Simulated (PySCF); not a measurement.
# RaSi⁺ (quartet): changing the method, part 2 of 4

PySCF 2.14.0; each run moves one setting of the base script, with the edits that it forces.

### 4 M06l (UKS)

Variant 2 changes functional: none (Hartree–Fock) → m06l; SCF type: UHF → UKS; step after the SCF: mp2 → analyze.

Contents of input.py:

```python
from pyscf import gto, dft

mol = gto.M(
    atom='Ra 0 0 0; Si 0 0 2.776',
    basis='jorge-dzp-dkh',
    charge=1,
    spin=3,
    verbose=4,
)
mf = dft.UKS(mol, xc='m06l')
mf = mf.sfx2c1e()
mf.kernel()
mf.analyze()
print('orbital energies (hartree):', [e[max(0, n-3):n+3].round(4) for e, n in zip(mf.mo_energy, mol.nelec)])
```

Command:

```bash
> OMP_NUM_THREADS=1 python input.py
```

The log of the run:

```text
PySCF version 2.14.0

[INPUT] verbose = 4
[INPUT] num. atoms = 2
[INPUT] num. electrons = 101
[INPUT] charge = 1
[INPUT] spin (= nelec alpha-beta = 2S) = 3
[INPUT] symmetry False subgroup None
[INPUT] Mole.unit = angstrom
[INPUT] Symbol           X                Y                Z      unit          X                Y                Z       unit  Magmom
[INPUT]  1 Ra     0.000000000000   0.000000000000   0.000000000000 AA    0.000000000000   0.000000000000   0.000000000000 Bohr   0.0
[INPUT]  2 Si     0.000000000000   0.000000000000   2.776000000000 AA    0.000000000000   0.000000000000   5.245879721793 Bohr   0.0

nuclear repulsion = 234.850981215216
number of shells = 32
number of NR pGTOs = 187
number of NR cGTOs = 78
basis = jorge-dzp-dkh
ecp = {}

******** <class 'pyscf.x2c.sfx2c1e.sfX2C1eUKS'> ********
method = sfX2C1eUKS
initial guess = minao
damping factor = 0
level_shift factor = 0
DIIS = <class 'pyscf.scf.diis.CDIIS'>
diis_start_cycle = 1
diis_space = 8
diis_damp = 0
SCF conv_tol = 1e-09
SCF conv_tol_grad = None
SCF max_cycles = 50
direct_scf = True
direct_scf_tol = 1e-13
number electrons alpha = 52  beta = 49
XC library pyscf.dft.libxc version 7.0.0
    S. Lehtola, C. Steigemann, M. J.T. Oliveira, and M. A.L. Marques.,  SoftwareX 7, 1–5 (2018)
XC functionals = m06l
    Y. Zhao and D. G. Truhlar.,  J. Chem. Phys. 125, 194101 (2006)
    Y. Zhao and D. G. Truhlar.,  J. Chem. Phys. 125, 194101 (2006)
    Y. Zhao and D. G. Truhlar.,  Theor. Chem. Acc. 120, 215 (2008)
radial grids:
    Treutler-Ahlrichs [JCP 102, 346 (1995); DOI:10.1063/1.469408] (M4) radial grids

becke partition: Becke, JCP 88, 2547 (1988); DOI:10.1063/1.454033
pruning grids: <function nwchem_prune>
grids dens level: 3
symmetrized grids: False
atomic radii adjust function: <function treutler_atomic_radii_adjust>
small_rho_cutoff = 0

******** <class 'pyscf.x2c.sfx2c1e.SpinFreeX2CHelper'> ********
approx = 1e
xuncontract = 1
Set gradient conv threshold to 3.16228e-05
tot grids = 44160
init E= -25251.67160262
[... the frontier-level lines of each cycle are left out ...]

cycle= 1 E= -25257.1940480518  delta_E= -5.52  |g|= 0.334  |ddm|= 3.27
cycle= 2 E= -25257.2050453638  delta_E= -0.011  |g|= 0.0835  |ddm|= 0.921
cycle= 3 E= -25257.2082897332  delta_E= -0.00324  |g|= 0.0498  |ddm|= 0.394
cycle= 4 E= -25257.210446731  delta_E= -0.00216  |g|= 0.00635  |ddm|= 0.17
cycle= 5 E= -25257.2104741913  delta_E= -2.75e-05  |g|= 0.00149  |ddm|= 0.0353
cycle= 6 E= -25257.2104768655  delta_E= -2.67e-06  |g|= 0.000456  |ddm|= 0.0067
cycle= 7 E= -25257.2104771439  delta_E= -2.78e-07  |g|= 5.03e-05  |ddm|= 0.00133
cycle= 8 E= -25257.2104771497  delta_E= -5.81e-09  |g|= 1.67e-05  |ddm|= 0.000246
cycle= 9 E= -25257.2104771502  delta_E= -4.4e-10  |g|= 2.42e-06  |ddm|= 7.98e-05
Extra cycle  E= -25257.2104771502  delta_E= -7.28e-12  |g|= 2.1e-06  |ddm|= 2.6e-05
converged SCF energy = -25257.2104771502  <S^2> = 3.7513617  2S+1 = 4.0006808
**** SCF Summaries ****
Total Energy =                      -25257.210477150165389
Nuclear Repulsion Energy =             234.850981215216223
One-electron Energy =               -34788.342932849009230
Two-electron Energy =                 9296.281474483626880
Two-electron Coulomb Energy =         9763.039985921870539
DFT Exchange-Correlation Energy =     -466.758511438242863
**** MO energy ****
                             alpha | beta                alpha | beta
MO #1   energy= -3818.91377818541  | -3818.91370045315  occ= 1 | 1
MO #2   energy= -703.188762977324  | -703.1886707257    occ= 1 | 1
MO #3   energy= -597.25768052739   | -597.257553567021  occ= 1 | 1
MO #4   energy= -597.257390975064  | -597.257317072491  occ= 1 | 1
MO #5   energy= -597.257390975043  | -597.25731707247   occ= 1 | 1
MO #6   energy= -175.645806696669  | -175.645749215138  occ= 1 | 1
MO #7   energy= -145.10033189592   | -145.100286359612  occ= 1 | 1
MO #8   energy= -145.09932576901   | -145.099257376799  occ= 1 | 1
MO #9   energy= -145.099325768987  | -145.099257376776  occ= 1 | 1
MO #10  energy= -115.645354340478  | -115.645277889584  occ= 1 | 1
MO #11  energy= -115.645213245406  | -115.645120948307  occ= 1 | 1
MO #12  energy= -115.645213245392  | -115.645120948292  occ= 1 | 1
MO #13  energy= -115.644919875912  | -115.644802159813  occ= 1 | 1
MO #14  energy= -115.644919874966  | -115.644802159558  occ= 1 | 1
MO #15  energy= -66.0812025459695  | -66.0715926942403  occ= 1 | 1
MO #16  energy= -43.6039580379802  | -43.6038205807486  occ= 1 | 1
MO #17  energy= -33.4612936495248  | -33.4612000267538  occ= 1 | 1
MO #18  energy= -33.460643960288   | -33.4605055708413  occ= 1 | 1
MO #19  energy= -33.4606439602815  | -33.4605055708344  occ= 1 | 1
MO #20  energy= -22.0147336406282  | -22.0146169254774  occ= 1 | 1
MO #21  energy= -22.0143177496525  | -22.0141878788616  occ= 1 | 1
MO #22  energy= -22.0143177496486  | -22.0141878788557  occ= 1 | 1
MO #23  energy= -22.0139432655339  | -22.0137803663856  occ= 1 | 1
MO #24  energy= -22.013943171329   | -22.0137802741374  occ= 1 | 1
MO #25  energy= -10.4779199095968  | -10.4777736698124  occ= 1 | 1
MO #26  energy= -10.4778938816239  | -10.4777350665911  occ= 1 | 1
MO #27  energy= -10.4778938816064  | -10.4777350665735  occ= 1 | 1
MO #28  energy= -10.4778236199035  | -10.4776292774372  occ= 1 | 1
MO #29  energy= -10.477822981755   | -10.4776286376804  occ= 1 | 1
MO #30  energy= -10.4777134655426  | -10.4774673377685  occ= 1 | 1
MO #31  energy= -10.4777134655344  | -10.4774673377602  occ= 1 | 1
MO #32  energy= -9.07992149500306  | -9.07930179796345  occ= 1 | 1
MO #33  energy= -6.30839523449746  | -6.30785880708221  occ= 1 | 1
MO #34  energy= -6.30839523446037  | -6.30785880704465  occ= 1 | 1
MO #35  energy= -6.30667587164258  | -6.30593336799181  occ= 1 | 1
MO #36  energy= -5.37596685392868  | -5.36908896585507  occ= 1 | 1
MO #37  energy= -3.66409716500327  | -3.65233535138598  occ= 1 | 1
MO #38  energy= -3.66317641939603  | -3.65233535137355  occ= 1 | 1
MO #39  energy= -3.66317641938481  | -3.65214012203571  occ= 1 | 1
MO #40  energy= -2.78112583148331  | -2.78073032489026  occ= 1 | 1
MO #41  energy= -2.78112501500244  | -2.78072950535172  occ= 1 | 1
MO #42  energy= -2.77935485116021  | -2.7786487377807   occ= 1 | 1
MO #43  energy= -2.77935485115893  | -2.77864873777954  occ= 1 | 1
MO #44  energy= -2.77880727170133  | -2.77817407982947  occ= 1 | 1
MO #45  energy= -1.38388401067048  | -1.37984186208044  occ= 1 | 1
MO #46  energy= -0.828533769613464 | -0.819508351948806 occ= 1 | 1
MO #47  energy= -0.82434622894934  | -0.81950835193364  occ= 1 | 1
MO #48  energy= -0.824346228932399 | -0.81355652381131  occ= 1 | 1
MO #49  energy= -0.542243482058133 | -0.457598018595716 occ= 1 | 1
MO #50  energy= -0.308800732978225 | -0.238371710321624 occ= 1 | 0
MO #51  energy= -0.308800732941724 | -0.238371710287979 occ= 1 | 0
MO #52  energy= -0.297751793918881 | -0.22580874124032  occ= 1 | 0
MO #53  energy= -0.208181197010672 | -0.200673709830511 occ= 0 | 0
MO #54  energy= -0.148639282154976 | -0.15740125929256  occ= 0 | 0
MO #55  energy= -0.14862740359611  | -0.157358476090336 occ= 0 | 0
MO #56  energy= -0.141537826737876 | -0.113172008248107 occ= 0 | 0
MO #57  energy= -0.1415378267293   | -0.113172008233934 occ= 0 | 0
MO #58  energy= -0.108108753991173 | -0.0851586304295129 occ= 0 | 0
MO #59  energy= 0.108758000533287  | 0.122780099418151  occ= 0 | 0
MO #60  energy= 0.134953999596053  | 0.172497719245182  occ= 0 | 0
MO #61  energy= 0.163112235213623  | 0.200039978882086  occ= 0 | 0
MO #62  energy= 0.163112235233179  | 0.200039978920943  occ= 0 | 0
MO #63  energy= 0.175515155429368  | 0.22071014952197   occ= 0 | 0
MO #64  energy= 0.184493726750351  | 0.234696558193787  occ= 0 | 0
MO #65  energy= 0.18449372678406   | 0.234696558232737  occ= 0 | 0
MO #66  energy= 0.212509764331789  | 0.336029118323451  occ= 0 | 0
MO #67  energy= 0.212639257523789  | 0.336217861789689  occ= 0 | 0
MO #68  energy= 0.292198127103839  | 0.370481348019965  occ= 0 | 0
MO #69  energy= 0.347302281944166  | 0.404134264709771  occ= 0 | 0
MO #70  energy= 0.347302281991829  | 0.404134264748902  occ= 0 | 0
MO #71  energy= 0.678757999308992  | 0.70957745375121   occ= 0 | 0
MO #72  energy= 2.41642857574294   | 2.44166280627227   occ= 0 | 0
MO #73  energy= 2.41642857578469   | 2.44166280631432   occ= 0 | 0
MO #74  energy= 2.47274024849362   | 2.50436381728139   occ= 0 | 0
MO #75  energy= 13.0296659459268   | 13.0577456826368   occ= 0 | 0
MO #76  energy= 89.4300211795926   | 89.4427842158866   occ= 0 | 0
MO #77  energy= 466.194412224956   | 466.196194867522   occ= 0 | 0
MO #78  energy= 3251.1268434131    | 3251.12697818209   occ= 0 | 0

To work with the spin densities directly, `use mulliken_meta_spin()` only printing them here.

 ** Mulliken spin pop alpha/beta on meta-lowdin orthogonal AOs **
 ** Mulliken Spin Density (per AO)  **
spin_pop of  0 Ra 1s        0.00000
spin_pop of  0 Ra 2s        0.00000
spin_pop of  0 Ra 3s        0.00000
spin_pop of  0 Ra 4s        0.00000
spin_pop of  0 Ra 5s        0.00009
spin_pop of  0 Ra 6s        0.00027
spin_pop of  0 Ra 7s        0.04573
spin_pop of  0 Ra 8s        0.00079
spin_pop of  0 Ra 9s        0.00052
spin_pop of  0 Ra 2px       0.00000
spin_pop of  0 Ra 2py       0.00000
spin_pop of  0 Ra 2pz       0.00000
spin_pop of  0 Ra 3px       0.00000
spin_pop of  0 Ra 3py       0.00000
spin_pop of  0 Ra 3pz       0.00000
spin_pop of  0 Ra 4px       0.00000
spin_pop of  0 Ra 4py       0.00000
spin_pop of  0 Ra 4pz       0.00000
spin_pop of  0 Ra 5px       0.00000
spin_pop of  0 Ra 5py       0.00000
spin_pop of  0 Ra 5pz       0.00000
spin_pop of  0 Ra 6px      -0.00003
spin_pop of  0 Ra 6py      -0.00003
spin_pop of  0 Ra 6pz      -0.00017
spin_pop of  0 Ra 7px       0.00037
spin_pop of  0 Ra 7py       0.00037
spin_pop of  0 Ra 7pz       0.00193
spin_pop of  0 Ra 3dxy     -0.00000
spin_pop of  0 Ra 3dyz      0.00000
spin_pop of  0 Ra 3dz^2     0.00000
spin_pop of  0 Ra 3dxz      0.00000
spin_pop of  0 Ra 3dx2-y2   -0.00000
spin_pop of  0 Ra 4dxy      0.00000
spin_pop of  0 Ra 4dyz      0.00000
spin_pop of  0 Ra 4dz^2    -0.00000
spin_pop of  0 Ra 4dxz      0.00000
spin_pop of  0 Ra 4dx2-y2    0.00000
spin_pop of  0 Ra 5dxy     -0.00000
spin_pop of  0 Ra 5dyz      0.00001
spin_pop of  0 Ra 5dz^2     0.00000
spin_pop of  0 Ra 5dxz      0.00001
spin_pop of  0 Ra 5dx2-y2   -0.00000
spin_pop of  0 Ra 6dxy      0.00000
spin_pop of  0 Ra 6dyz      0.08441
spin_pop of  0 Ra 6dz^2     0.06582
spin_pop of  0 Ra 6dxz      0.08441
spin_pop of  0 Ra 6dx2-y2    0.00000
spin_pop of  0 Ra 4f-3     -0.00000
spin_pop of  0 Ra 4f-2     -0.00000
spin_pop of  0 Ra 4f-1      0.00000
spin_pop of  0 Ra 4f+0      0.00000
spin_pop of  0 Ra 4f+1      0.00000
spin_pop of  0 Ra 4f+2     -0.00000
spin_pop of  0 Ra 4f+3      0.00000
spin_pop of  1 Si 1s       -0.00000
spin_pop of  1 Si 2s        0.00001
spin_pop of  1 Si 3s        0.03878
spin_pop of  1 Si 4s       -0.00075
spin_pop of  1 Si 5s       -0.00005
spin_pop of  1 Si 6s       -0.00011
spin_pop of  1 Si 7s        0.00001
spin_pop of  1 Si 2px       0.00004
spin_pop of  1 Si 2py       0.00004
spin_pop of  1 Si 2pz       0.00003
spin_pop of  1 Si 3px       0.90077
spin_pop of  1 Si 3py       0.90077
spin_pop of  1 Si 3pz       0.84279
spin_pop of  1 Si 4px       0.00401
spin_pop of  1 Si 4py       0.00401
spin_pop of  1 Si 4pz       0.00001
spin_pop of  1 Si 5px       0.00004
spin_pop of  1 Si 5py       0.00004
spin_pop of  1 Si 5pz       0.00027
spin_pop of  1 Si 3dxy     -0.00000
spin_pop of  1 Si 3dyz      0.01037
spin_pop of  1 Si 3dz^2     0.00402
spin_pop of  1 Si 3dxz      0.01037
spin_pop of  1 Si 3dx2-y2   -0.00000
 ** Mulliken Spin Density (per atom)  **
spin density of  0 Ra =      0.28452
spin density of  1 Si =      2.71548
 ** Mulliken pop alpha/beta on meta-lowdin orthogonal AOs **
 ** Mulliken pop       alpha | beta **
pop of  0 Ra 1s        1.00000 | 1.00000
pop of  0 Ra 2s        0.99996 | 0.99996
pop of  0 Ra 3s        0.99998 | 0.99998
pop of  0 Ra 4s        0.99999 | 0.99999
pop of  0 Ra 5s        0.99956 | 0.99947
pop of  0 Ra 6s        0.99911 | 0.99884
pop of  0 Ra 7s        0.10339 | 0.05766
pop of  0 Ra 8s        0.00101 | 0.00023
pop of  0 Ra 9s        0.00069 | 0.00017
pop of  0 Ra 2px       1.00000 | 1.00000
pop of  0 Ra 2py       1.00000 | 1.00000
pop of  0 Ra 2pz       1.00000 | 1.00000
pop of  0 Ra 3px       1.00000 | 1.00000
pop of  0 Ra 3py       1.00000 | 1.00000
pop of  0 Ra 3pz       1.00000 | 1.00000
pop of  0 Ra 4px       1.00000 | 1.00000
pop of  0 Ra 4py       1.00000 | 1.00000
pop of  0 Ra 4pz       0.99999 | 0.99999
pop of  0 Ra 5px       1.00000 | 1.00000
pop of  0 Ra 5py       1.00000 | 1.00000
pop of  0 Ra 5pz       0.99999 | 0.99999
pop of  0 Ra 6px       0.99980 | 0.99983
pop of  0 Ra 6py       0.99980 | 0.99983
pop of  0 Ra 6pz       0.99841 | 0.99859
pop of  0 Ra 7px       0.00039 | 0.00002
pop of  0 Ra 7py       0.00039 | 0.00002
pop of  0 Ra 7pz       0.00227 | 0.00034
pop of  0 Ra 3dxy      1.00000 | 1.00000
pop of  0 Ra 3dyz      1.00000 | 1.00000
pop of  0 Ra 3dz^2     1.00000 | 1.00000
pop of  0 Ra 3dxz      1.00000 | 1.00000
pop of  0 Ra 3dx2-y2    1.00000 | 1.00000
pop of  0 Ra 4dxy      1.00000 | 1.00000
pop of  0 Ra 4dyz      0.99999 | 0.99999
pop of  0 Ra 4dz^2     0.99998 | 0.99998
pop of  0 Ra 4dxz      0.99999 | 0.99999
pop of  0 Ra 4dx2-y2    1.00000 | 1.00000
pop of  0 Ra 5dxy      1.00000 | 1.00000
pop of  0 Ra 5dyz      0.99997 | 0.99996
pop of  0 Ra 5dz^2     0.99994 | 0.99994
pop of  0 Ra 5dxz      0.99997 | 0.99996
pop of  0 Ra 5dx2-y2    1.00000 | 1.00000
pop of  0 Ra 6dxy      0.00000 | 0.00000
pop of  0 Ra 6dyz      0.08453 | 0.00012
pop of  0 Ra 6dz^2     0.07599 | 0.01017
pop of  0 Ra 6dxz      0.08453 | 0.00012
pop of  0 Ra 6dx2-y2    0.00000 | 0.00000
pop of  0 Ra 4f-3      1.00000 | 1.00000
pop of  0 Ra 4f-2      1.00000 | 1.00000
pop of  0 Ra 4f-1      1.00000 | 1.00000
pop of  0 Ra 4f+0      1.00000 | 1.00000
pop of  0 Ra 4f+1      1.00000 | 1.00000
pop of  0 Ra 4f+2      1.00000 | 1.00000
pop of  0 Ra 4f+3      1.00000 | 1.00000
pop of  1 Si 1s        1.00000 | 1.00000
pop of  1 Si 2s        0.99997 | 0.99996
pop of  1 Si 3s        0.96050 | 0.92172
pop of  1 Si 4s        0.00057 | 0.00133
pop of  1 Si 5s        0.00004 | 0.00008
pop of  1 Si 6s        0.00015 | 0.00025
pop of  1 Si 7s        0.00002 | 0.00001
pop of  1 Si 2px       0.99997 | 0.99994
pop of  1 Si 2py       0.99997 | 0.99994
pop of  1 Si 2pz       0.99997 | 0.99994
pop of  1 Si 3px       0.90087 | 0.00010
pop of  1 Si 3py       0.90087 | 0.00010
pop of  1 Si 3pz       0.85215 | 0.00937
pop of  1 Si 4px       0.00404 | 0.00003
pop of  1 Si 4py       0.00404 | 0.00003
pop of  1 Si 4pz       0.00034 | 0.00032
pop of  1 Si 5px       0.00004 | 0.00000
pop of  1 Si 5py       0.00004 | 0.00000
pop of  1 Si 5pz       0.00042 | 0.00015
pop of  1 Si 3dxy      0.00000 | 0.00000
pop of  1 Si 3dyz      0.01039 | 0.00002
pop of  1 Si 3dz^2     0.00561 | 0.00160
pop of  1 Si 3dxz      0.01039 | 0.00002
pop of  1 Si 3dx2-y2    0.00000 | 0.00000
In total            52.00000 | 49.00000
 ** Mulliken atomic charges   ( Nelec_alpha | Nelec_beta ) **
charge of  0Ra =      1.58529  (    43.34961     43.06509 )
charge of  1Si =     -0.58529  (     8.65039      5.93491 )
Dipole moment(X, Y, Z, Debye):  0.00000,  0.00000, -4.60912
orbital energies (hartree): [array([-0.3088, -0.3088, -0.2978, -0.2082, -0.1486, -0.1486]), array([-0.8195, -0.8136, -0.4576, -0.2384, -0.2384, -0.2258])]
```

Run time: 8 s. Hardware: 1 thread of Intel Xeon Platinum 8488C, shared host; peak memory 0.3 GiB.

Outcome: E(SCF) = -25257.210477 Eh, 9 cycles, ⟨S²⟩ = 3.751.

(Part 2 of 4 ends here.)
